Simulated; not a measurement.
# C2H3IO: one molecule under many settings

Aim: run C2H3IO under a spread of inputs, and see what each costs and gives.

Method: the settings change from run to run; program: unnamed code, Gaussian basis.

## 1. The molecule

The geometry comes from an earlier relaxation with PBE0-D4 in a triple-zeta def2 set; it is a stationary point, not always the lowest conformer. I takes a core potential in def2 sets; no spin-orbit term is included.

SMILES `O/C=C\I`, 7 atoms, charge 0, spin multiplicity 1.

Atoms are counted from 1 here; the program's logs count them from 0.

Bond lengths: O1–C2 1.337 Å, O1–H5 0.970 Å, C2–C3 1.329 Å, C2–H6 1.085 Å, C3–I4 2.075 Å, C3–H7 1.078 Å. Angles: C2–O1–H5 108.7°, O1–C2–C3 127.7°, O1–C2–H6 112.3°, C3–C2–H6 120.1°, C2–C3–I4 121.2°, C2–C3–H7 122.8°, I4–C3–H7 116.0°.

## 2. CCSD/def2-TZVPP

Options: relativity set to scalar, 4 DIIS vectors.

Input file in.yaml:

```yaml
crystal:
  periodic: [false, false, false]
  atoms:
    - {symbol: O, position_ang: [-0.747503, 1.316013, 0.145608]}
    - {symbol: C, position_ang: [0.336344, 0.544656, 0.274275]}
    - {symbol: C, position_ang: [0.471036, -0.731136, -0.072135]}
    - {symbol: I, position_ang: [-1.099740, -1.785485, -0.925525]}
    - {symbol: H, position_ang: [-1.457030, 0.790129, -0.255122]}
    - {symbol: H, position_ang: [1.170427, 1.078346, 0.718980]}
    - {symbol: H, position_ang: [1.387868, -1.280522, 0.068320]}
basis:
  gaussian: {orbitals: def2-TZVPP}
hamiltonian: {xc: {name: HF}, pseudopotentials: {relativity: scalar}}
correlation: {method: ccsd, diis_vectors: 4}
```

Run with:

```sh
$ dft run in.yaml --threads 2 --pin off --events-out ev --progress --plain --max-ram 4352MiB
```

Output:

```text
Functional definition: HF
  name "HF"
  cite "Fock, Z. Phys. 61, 126 (1930) doi:10.1007/BF01340294"
  parent pbe
  exchange = exact_x
  correlation = 0
1308 factors; integrals over basis functions are off by at most 9.6e-4 eV
mean field evaluation 1: about -12218.6602 eV, gradient 3.0e1 eV
mean field evaluation 2: about -12218.8389 eV, gradient 3.0e1 eV
mean field evaluation 4: about -12221.0080 eV, gradient 3.8e0 eV
mean field evaluation 8: about -12221.0550 eV, gradient 3.3e-1 eV
mean field evaluation 16: about -12218.6614 eV, gradient 3.0e1 eV
mean field -12221.05567009 eV, -449.1155121468 hartree, gradient 4.8e-6 eV, S^2 0.000000; 0 other end points of the search recorded, 0 dependent functions left out
7 core orbitals not correlated: weight in the atoms' cores, before any rotation towards them, 1.000 or more for the frozen orbitals, at most 0.000 for the correlated occupied ones
reference -12221.05567009 eV, -449.1155121468 hartree; 17, 17 occupied and 161, 161 virtual orbitals, 1308 factors
second order -28.86230427 eV of doubles, -0.00000000 eV of singles
cycle   1  -27.61825169 eV  change     1.2e0 eV  update   1.1e-1
cycle   2  -28.30416897 eV  change   -6.9e-1 eV  update   3.3e-2
cycle   3  -28.43339337 eV  change   -1.3e-1 eV  update   1.6e-2
cycle   4  -28.40947463 eV  change    2.4e-2 eV  update   4.6e-3
cycle   5  -28.40824601 eV  change    1.2e-3 eV  update   1.9e-3
cycle   6  -28.41054042 eV  change   -2.3e-3 eV  update   5.3e-4
cycle   7  -28.40912512 eV  change    1.4e-3 eV  update   1.7e-4
cycle   8  -28.40951656 eV  change   -3.9e-4 eV  update   8.0e-5
cycle   9  -28.40950659 eV  change    1.0e-5 eV  update   2.7e-5
Total energy: -12249.46517668 eV, -450.1595422573 hartree
Relativity: scalar
```

It took 40 s on 2 threads of Arm Neoverse V1, shared host; peak memory 2.1 GiB.

T1 0.011.

## 3. CAM-B3LYP/x2c-TZVPPall

Set apart from the defaults: multiplicity 3, D3(BJ) with three-body dispersion, relativity set to none, high accuracy.

Edit in.yaml of step 2 so:

```diff
@@ -11,4 +11,6 @@
 basis:
-  gaussian: {orbitals: def2-TZVPP}
-hamiltonian: {xc: {name: HF}, pseudopotentials: {relativity: scalar}}
-correlation: {method: ccsd, diis_vectors: 4}
+  gaussian: {orbitals: x2c-TZVPPall}
+magnetization: {spin_polarized: true, initial_magnetization: 2}
+hamiltonian: {xc: {name: CAM-B3LYP}, dispersion: d3bjatm, pseudopotentials: {relativity: none}}
+accuracy: high
+output: {forces: true}
```

Launched as before.

Output, cut to the lines that bear on the results:

```text
Functional definition: CAM-B3LYP
  name "CAM-B3LYP"
  cite "Yanai, Tew & Handy, Chem. Phys. Lett. 393, 51 (2004) doi:10.1016/j.cplett.2004.06.011"
  cite "Iikura, Tsuneda, Yanai & Hirao, J. Chem. Phys. 115, 3540 (2001) doi:10.1063/1.1383587"
  cite "Becke, Phys. Rev. A 38, 3098 (1988) doi:10.1103/PhysRevA.38.3098"
  cite "Lee, Yang & Parr, Phys. Rev. B 37, 785 (1988) doi:10.1103/PhysRevB.37.785"
  cite "Vosko, Wilk & Nusair, Can. J. Phys. 58, 1200 (1980) doi:10.1139/p80-159"
[...]
  # Exact exchange under (alpha + beta erf(omega r))/r, Becke's under what is left of 1/r.
[...]
3424 factors; integrals over basis functions are off by at most 3.5e-8 eV
466 factors; integrals over basis functions are off by at most 2.1e-9 eV
[...]
mean field -188325.51081345 eV, -6920.8348707783 hartree, gradient 9.8e-8 eV, S^2 2.010288; 2 other end points of the search recorded, 0 dependent functions left out
[...]
reference -188325.51083092 eV, -6920.8348714201 hartree; 39, 37 occupied and 156, 158 virtual orbitals, 3424 factors
WARN: the results are in doubt because the basis set is contracted for relativity, which is off
Total energy: -188325.64026141 eV, -6920.8396279032 hartree
Atom 0 at    -0.747503     1.316013     0.145608 Å, force    -1.236816    -0.381631    -0.533099 eV/Å
Atom 1 at     0.336344     0.544656     0.274275 Å, force     6.293106     6.140146     4.000089 eV/Å
Atom 2 at     0.471036    -0.731136    -0.072135 Å, force   -14.310190   -15.792280    -9.665220 eV/Å
Atom 3 at    -1.099740    -1.785485    -0.925525 Å, force     8.579054     7.222914     5.108075 eV/Å
Atom 4 at    -1.457030     0.790129    -0.255122 Å, force     0.603210    -1.595646    -0.285839 eV/Å
Atom 5 at     1.170427     1.078346     0.718980 Å, force    -0.882190     0.736784    -0.070043 eV/Å
Atom 6 at     1.387868    -1.280522     0.068320 Å, force     0.953827     3.669714     1.446038 eV/Å
Dipole moment:     0.029610    -0.207433    -0.053772 e Å
In doubt: the basis set is contracted for relativity, which is off
```

Wall time 63 s (2 threads of Arm Neoverse V1, shared host); peak memory 1.6 GiB.

Largest force 23.401 eV/Å, dipole 1.04 D, ⟨S²⟩ 2.010. The log holds a warning on this run.

## 4. SPW92/def2-TZVPP

Options: charge +1, multiplicity 2, relativity set to none, high accuracy.

Edit in.yaml of step 3 so:

```diff
@@ -11,5 +11,6 @@
 basis:
-  gaussian: {orbitals: x2c-TZVPPall}
-magnetization: {spin_polarized: true, initial_magnetization: 2}
-hamiltonian: {xc: {name: CAM-B3LYP}, dispersion: d3bjatm, pseudopotentials: {relativity: none}}
+  gaussian: {orbitals: def2-TZVPP}
+total_charge: 1
+magnetization: {spin_polarized: true, initial_magnetization: 1}
+hamiltonian: {xc: {name: SPW92}, pseudopotentials: {relativity: none}}
 accuracy: high
```

Same command.

Output, cut to the lines that bear on the results:

```text
Functional definition: SPW92
  name "SPW92"
  cite "Dirac, Proc. Camb. Phil. Soc. 26, 376 (1930) doi:10.1017/S0305004100016108"
  cite "Slater, Phys. Rev. 81, 385 (1951) doi:10.1103/PhysRev.81.385"
  cite "Perdew & Wang, Phys. Rev. B 45, 13244 (1992) doi:10.1103/PhysRevB.45.13244"
[...]
3315 factors; integrals over basis functions are off by at most 5.4e-9 eV
[...]
mean field -12217.77362099 eV, -448.9948990669 hartree, gradient 5.0e-8 eV, S^2 0.750756; 1 other end points of the search recorded, 0 dependent functions left out
[...]
reference -12217.77362404 eV, -448.9948991791 hartree; 24, 23 occupied and 161, 162 virtual orbitals, 3315 factors
Total energy: -12217.77362404 eV, -448.9948991791 hartree
Atom 0 at    -0.747503     1.316013     0.145608 Å, force     2.398784    -0.885600     0.537310 eV/Å
Atom 1 at     0.336344     0.544656     0.274275 Å, force    -1.906917     3.241420     0.350141 eV/Å
Atom 2 at     0.471036    -0.731136    -0.072135 Å, force    -1.244606    -2.510052    -1.189746 eV/Å
Atom 3 at    -1.099740    -1.785485    -0.925525 Å, force     0.897755     0.580543     0.481009 eV/Å
Atom 4 at    -1.457030     0.790129    -0.255122 Å, force    -0.939527    -0.425804    -0.447274 eV/Å
Atom 5 at     1.170427     1.078346     0.718980 Å, force     0.349358     0.282997     0.205622 eV/Å
Atom 6 at     1.387868    -1.280522     0.068320 Å, force     0.445152    -0.283505     0.062938 eV/Å
Dipole moment:     0.407588     0.354887     0.246366 e Å
```

Wall time 16 s (2 threads of Arm Neoverse V1, shared host); peak memory 0.86 GiB.

Largest force 3.777 eV/Å, ⟨S²⟩ 0.751.

## 5. SPW92/def2-TZVPD

Set apart from the defaults: a grid of angular degree 11, high accuracy.

Edit in.yaml of step 4 so:

```diff
@@ -11,7 +11,4 @@
 basis:
-  gaussian: {orbitals: def2-TZVPP}
-total_charge: 1
-magnetization: {spin_polarized: true, initial_magnetization: 1}
-hamiltonian: {xc: {name: SPW92}, pseudopotentials: {relativity: none}}
+  gaussian: {orbitals: def2-TZVPD, final_grid: {core_spheres: 5, valence_spheres: 4, degree: 11}}
+hamiltonian: {xc: {name: SPW92}}
 accuracy: high
-output: {forces: true}
```

Same command.

Output:

```text
Functional definition: SPW92
  name "SPW92"
  cite "Dirac, Proc. Camb. Phil. Soc. 26, 376 (1930) doi:10.1017/S0305004100016108"
  cite "Slater, Phys. Rev. 81, 385 (1951) doi:10.1103/PhysRev.81.385"
  cite "Perdew & Wang, Phys. Rev. B 45, 13244 (1992) doi:10.1103/PhysRevB.45.13244"
  exchange = slater_x
  correlation = pw_c
3377 factors; integrals over basis functions are off by at most 3.4e-9 eV
mean field evaluation 1: about -12210.8142 eV, gradient 8.3e1 eV
mean field evaluation 2: about -12083.7921 eV, gradient 2.2e2 eV
mean field evaluation 4: about -12224.4526 eV, gradient 3.2e1 eV
mean field evaluation 8: about -12226.5507 eV, gradient 2.8e-1 eV
mean field evaluation 16: about -12226.5916 eV, gradient 3.2e-4 eV
mean field -12226.59157056 eV, -449.3189527367 hartree, gradient 5.4e-8 eV, S^2 0.000000; 0 other end points of the search recorded, 0 dependent functions left out
reference -12226.59157657 eV, -449.3189529575 hartree; 24, 24 occupied and 176, 176 virtual orbitals, 3377 factors
Total energy: -12226.59157657 eV, -449.3189529575 hartree
```

It took 10 s on 2 threads of Arm Neoverse V1, shared host; peak memory 0.91 GiB.

## 6. CAM-B3LYP/def2-SVPD

Options: charge +1, multiplicity 2, D3(BJ) with three-body dispersion.

Edit in.yaml of step 5 so:

```diff
@@ -11,4 +11,5 @@
 basis:
-  gaussian: {orbitals: def2-TZVPD, final_grid: {core_spheres: 5, valence_spheres: 4, degree: 11}}
-hamiltonian: {xc: {name: SPW92}}
-accuracy: high
+  gaussian: {orbitals: def2-SVPD}
+total_charge: 1
+magnetization: {spin_polarized: true, initial_magnetization: 1}
+hamiltonian: {xc: {name: CAM-B3LYP}, dispersion: d3bjatm}
```

The command is unchanged.

Output, cut to the lines that bear on the results:

```text
Functional definition: CAM-B3LYP
  name "CAM-B3LYP"
  cite "Yanai, Tew & Handy, Chem. Phys. Lett. 393, 51 (2004) doi:10.1016/j.cplett.2004.06.011"
  cite "Iikura, Tsuneda, Yanai & Hirao, J. Chem. Phys. 115, 3540 (2001) doi:10.1063/1.1383587"
  cite "Becke, Phys. Rev. A 38, 3098 (1988) doi:10.1103/PhysRevA.38.3098"
  cite "Lee, Yang & Parr, Phys. Rev. B 37, 785 (1988) doi:10.1103/PhysRevB.37.785"
  cite "Vosko, Wilk & Nusair, Can. J. Phys. 58, 1200 (1980) doi:10.1139/p80-159"
[...]
  # Exact exchange under (alpha + beta erf(omega r))/r, Becke's under what is left of 1/r.
[...]
1136 factors; their error is unknown
417 factors; integrals over basis functions are off by at most 3.2e-5 eV
[...]
mean field -12256.37296629 eV, -450.4133988431 hartree, gradient 3.2e-5 eV, S^2 0.756063; 2 other end points of the search recorded, 0 dependent functions left out
reference -12256.37309168 eV, -450.4134034513 hartree; 24, 23 occupied and 98, 99 virtual orbitals, 1136 factors
Total energy: -12256.50252218 eV, -450.4181599343 hartree
```

Run time: 6.5 s. Hardware: 2 threads of Arm Neoverse V1, shared host; peak memory 0.4 GiB.

⟨S²⟩ 0.756.

## 7. BHLYP/def2-TZVP

Options: multiplicity 3, atoms shaken by 0.08 Å, D3(BJ) dispersion.

Input file in.yaml:

```yaml
crystal:
  periodic: [false, false, false]
  atoms:
    - {symbol: O, position_ang: [-0.840218, 1.242433, 0.120231]}
    - {symbol: C, position_ang: [0.280407, 0.433918, 0.353677]}
    - {symbol: C, position_ang: [0.540635, -0.719395, -0.188265]}
    - {symbol: I, position_ang: [-1.136193, -1.660787, -1.023532]}
    - {symbol: H, position_ang: [-1.341110, 0.770842, -0.215062]}
    - {symbol: H, position_ang: [1.191209, 1.074060, 0.667662]}
    - {symbol: H, position_ang: [1.577949, -1.299696, 0.259778]}
basis:
  gaussian: {orbitals: def2-TZVP}
magnetization: {spin_polarized: true, initial_magnetization: 2}
hamiltonian: {xc: {name: BHLYP}, dispersion: d3bj}
output: {forces: true}
```

Same command.

Output, cut to the lines that bear on the results:

```text
Functional definition: BHLYP
  name "BHLYP"
  cite "Becke, J. Chem. Phys. 98, 1372 (1993) doi:10.1063/1.464304"
  cite "Becke, Phys. Rev. A 38, 3098 (1988) doi:10.1103/PhysRevA.38.3098"
  cite "Lee, Yang & Parr, Phys. Rev. B 37, 785 (1988) doi:10.1103/PhysRevB.37.785"
[...]
1217 factors; their error is unknown
[...]
mean field -12261.54839143 eV, -450.6035922090 hartree, gradient 2.2e-5 eV, S^2 2.011700; 2 other end points of the search recorded, 0 dependent functions left out
[...]
reference -12261.54854716 eV, -450.6035979321 hartree; 25, 23 occupied and 136, 138 virtual orbitals, 1217 factors
Total energy: -12261.78297638 eV, -450.6122130469 hartree
Atom 0 at    -0.840218     1.242433     0.120231 Å, force    15.612738    10.555298     8.798249 eV/Å
Atom 1 at     0.280407     0.433918     0.353677 Å, force    -0.353596    11.030763     5.532819 eV/Å
Atom 2 at     0.540635    -0.719395    -0.188265 Å, force     4.779483    -8.586158    -3.813680 eV/Å
Atom 3 at    -1.136193    -1.660787    -1.023532 Å, force    -0.319646    -1.083450     0.112953 eV/Å
Atom 4 at    -1.341110     0.770842    -0.215062 Å, force   -14.223409   -12.102731    -9.143243 eV/Å
Atom 5 at     1.191209     1.074060     0.667662 Å, force    -1.983537    -1.211663    -0.303285 eV/Å
Atom 6 at     1.577949    -1.299696     0.259778 Å, force    -3.512031     1.397941    -1.183814 eV/Å
Dipole moment:     0.208357    -0.078721     0.013340 e Å
```

Run time: 16 s. Hardware: 2 threads of Arm Neoverse V1, shared host; peak memory 0.64 GiB.

Largest force 20.799 eV/Å, dipole 1.07 D, ⟨S²⟩ 2.012.

## 8. PBE0-DH/def2-mTZVPP

This run has coordinates scaled by 0.92, a grid of angular degree 47.

Input file in.yaml:

```yaml
crystal:
  periodic: [false, false, false]
  atoms:
    - {symbol: O, position_ang: [-0.687703, 1.210732, 0.133959]}
    - {symbol: C, position_ang: [0.309436, 0.501084, 0.252333]}
    - {symbol: C, position_ang: [0.433353, -0.672645, -0.066364]}
    - {symbol: I, position_ang: [-1.011761, -1.642646, -0.851483]}
    - {symbol: H, position_ang: [-1.340468, 0.726918, -0.234712]}
    - {symbol: H, position_ang: [1.076793, 0.992079, 0.661461]}
    - {symbol: H, position_ang: [1.276839, -1.178080, 0.062854]}
basis:
  gaussian: {orbitals: def2-mTZVPP, final_grid: {core_spheres: 20, valence_spheres: 16, degree: 47}}
hamiltonian: {xc: {name: PBE0-DH}}
output: {forces: true}
```

Same command.

Output, cut to the lines that bear on the results:

```text
Functional definition: PBE0-DH
  name "PBE0-DH"
  cite "Brémond & Adamo, J. Chem. Phys. 135, 024106 (2011) doi:10.1063/1.3604569"
  cite "Perdew, Burke & Ernzerhof, Phys. Rev. Lett. 77, 3865 (1996) doi:10.1103/PhysRevLett.77.3865"
[...]
1039 factors; integrals over basis functions are off by at most 1.1e-3 eV
[...]
mean field -12257.71720837 eV, -450.4627988284 hartree, gradient 6.4e-6 eV, S^2 0.000000; 0 other end points of the search recorded, 0 dependent functions left out
7 core orbitals not correlated: weight in the atoms' cores, before any rotation towards them, 1.000 or more for the frozen orbitals, at most 0.000 for the correlated occupied ones
reference -12257.71722330 eV, -450.4627993772 hartree; 17, 17 occupied and 89, 89 virtual orbitals, 1039 factors
second order -21.09921790 eV of doubles, -0.00000000 eV of singles
[...]
Total energy: -12260.35462554 eV, -450.5597221218 hartree
Atom 0 at    -0.687703     1.210732     0.133959 Å, force    -2.354078     6.558786     1.220566 eV/Å
Atom 1 at     0.309436     0.501084     0.252333 Å, force     2.262399     3.088434     1.710195 eV/Å
Atom 2 at     0.433353    -0.672645    -0.066364 Å, force     0.891259    -4.745749    -1.156089 eV/Å
Atom 3 at    -1.011761    -1.642646    -0.851483 Å, force    -3.419810    -2.675145    -1.974417 eV/Å
Atom 4 at    -1.340468     0.726918    -0.234712 Å, force    -3.986733    -2.129693    -1.998123 eV/Å
Atom 5 at     1.076793     0.992079     0.661461 Å, force     3.151714     1.834110     1.625923 eV/Å
Atom 6 at     1.276839    -1.178080     0.062854 Å, force     3.455249    -1.930743     0.571944 eV/Å
Dipole moment:     0.130387     0.018709     0.049665 e Å
```

Wall time 12 s (2 threads of Arm Neoverse V1, shared host); peak memory 0.28 GiB.

Largest force 7.075 eV/Å, dipole 0.68 D.

## 9. PBEsol/def2-mTZVP

This run has D4 dispersion.

Input file in.yaml:

```yaml
crystal:
  periodic: [false, false, false]
  atoms:
    - {symbol: O, position_ang: [-0.747503, 1.316013, 0.145608]}
    - {symbol: C, position_ang: [0.336344, 0.544656, 0.274275]}
    - {symbol: C, position_ang: [0.471036, -0.731136, -0.072135]}
    - {symbol: I, position_ang: [-1.099740, -1.785485, -0.925525]}
    - {symbol: H, position_ang: [-1.457030, 0.790129, -0.255122]}
    - {symbol: H, position_ang: [1.170427, 1.078346, 0.718980]}
    - {symbol: H, position_ang: [1.387868, -1.280522, 0.068320]}
basis:
  gaussian: {orbitals: def2-mTZVP}
hamiltonian: {xc: {name: PBEsol}, dispersion: d4}
output: {forces: true}
```

Launched as before.

Output, cut to the lines that bear on the results:

```text
Functional definition: PBEsol
  name "PBEsol"
  cite "Perdew et al., Phys. Rev. Lett. 100, 136406 (2008) doi:10.1103/PhysRevLett.100.136406"
  cite "Perdew, Burke & Ernzerhof, Phys. Rev. Lett. 77, 3865 (1996) doi:10.1103/PhysRevLett.77.3865"
  parent pbesol
[...]
965 factors; their error is unknown
[...]
mean field -12240.31795964 eV, -449.8233882313 hartree, gradient 1.8e-5 eV, S^2 0.000000; 0 other end points of the search recorded, 0 dependent functions left out
[...]
reference -12240.31799238 eV, -449.8233894345 hartree; 24, 24 occupied and 83, 83 virtual orbitals, 965 factors
Total energy: -12240.36611417 eV, -449.8251578776 hartree
Atom 0 at    -0.747503     1.316013     0.145608 Å, force     0.265116     0.766796     0.325173 eV/Å
Atom 1 at     0.336344     0.544656     0.274275 Å, force    -0.071240     0.107474     0.007190 eV/Å
Atom 2 at     0.471036    -0.731136    -0.072135 Å, force     0.032357    -0.236203    -0.061082 eV/Å
Atom 3 at    -1.099740    -1.785485    -0.925525 Å, force    -0.215554    -0.107138    -0.105451 eV/Å
Atom 4 at    -1.457030     0.790129    -0.255122 Å, force    -0.625709    -0.494020    -0.362569 eV/Å
Atom 5 at     1.170427     1.078346     0.718980 Å, force     0.298941     0.200456     0.163165 eV/Å
Atom 6 at     1.387868    -1.280522     0.068320 Å, force     0.316089    -0.237365     0.033574 eV/Å
Dipole moment:     0.113610    -0.031455     0.028593 e Å
```

It took 1.7 s on 2 threads of Arm Neoverse V1, shared host.

Largest force 0.876 eV/Å, dipole 0.58 D.

## 10. wB97X/STO-3G

Edit in.yaml of step 9 so:

```diff
@@ -11,4 +11,3 @@
 basis:
-  gaussian: {orbitals: def2-mTZVP}
-hamiltonian: {xc: {name: PBEsol}, dispersion: d4}
-output: {forces: true}
+  gaussian: {orbitals: STO-3G}
+hamiltonian: {xc: {name: wB97X}}
```

Launched as before.

Output, cut to the lines that bear on the results:

```text
Functional definition: wB97X
  name "wB97X"
  cite "Chai & Head-Gordon, J. Chem. Phys. 128, 084106 (2008) doi:10.1063/1.2834918"
  cite "Becke, J. Chem. Phys. 107, 8554 (1997) doi:10.1063/1.475007"
[...]
  # The coefficients of nought are those of the uniform gas.
[...]
      + exact_x_lr(omega)
[...]
      + integral(e_c_pw_opposite_spin*poly(b97_u_opposite, 1, cos1, cos2, cos3, cos4))
544 factors; integrals over basis functions are off by at most 3.6e-5 eV
146 factors; integrals over basis functions are off by at most 1.9e-6 eV
[...]
mean field -190594.23232302 eV, -7004.2088484604 hartree, gradient 2.3e-5 eV, S^2 0.000000; 0 other end points of the search recorded, 0 dependent functions left out
reference -190594.23230702 eV, -7004.2088478722 hartree; 38, 38 occupied and 7, 7 virtual orbitals, 544 factors
Total energy: -190594.23230702 eV, -7004.2088478722 hartree
```

Wall time 1.9 s (2 threads of Arm Neoverse V1, shared host).

## 11. The runs in one table

```
                 level  charge  multiplicity  geometry  functions  energy (eV)   time
       CCSD/def2-TZVPP       0             1   relaxed        185   -12249.465   40 s
CAM-B3LYP/x2c-TZVPPall       0             3   relaxed        195  -188325.640   63 s
      SPW92/def2-TZVPP       1             2   relaxed        185   -12217.774   16 s
      SPW92/def2-TZVPD       0             1   relaxed        200   -12226.592   10 s
   CAM-B3LYP/def2-SVPD       1             2   relaxed        122   -12256.503  6.5 s
       BHLYP/def2-TZVP       0             3    shaken        161   -12261.783   16 s
   PBE0-DH/def2-mTZVPP       0             1    scaled        113   -12260.355   12 s
     PBEsol/def2-mTZVP       0             1   relaxed        107   -12240.366  1.7 s
          wB97X/STO-3G       0             1   relaxed         45  -190594.232  1.9 s
```

## 12. Results

| quantity | value |
| --- | --- |
| runs | 9 |
| quickest | PBEsol/def2-mTZVP, 1.7 s |
| slowest | CAM-B3LYP/x2c-TZVPPall, 63 s |
| spread of total energies, same state and geometry | 178367.6 eV |

What this shows: CAM-B3LYP/x2c-TZVPPall took 37 times as long as PBEsol/def2-mTZVP. The jobs differ in tasks and options as well as level. Total energies at one charge and spin differ by 178368 eV between levels, so only differences within one level mean anything. Some of these runs are scalar-relativistic and others not, which shifts the totals of all-electron atoms past neon by eV; core potentials, where a basis has them, take the core out of the total altogether. At the PBE0-D4/def2-TZVP geometry and in the same state, runs without warnings or point charges leave forces up to 0.88 eV/Å (PBEsol/def2-mTZVP), against 7.1 eV/Å where the atoms were moved.
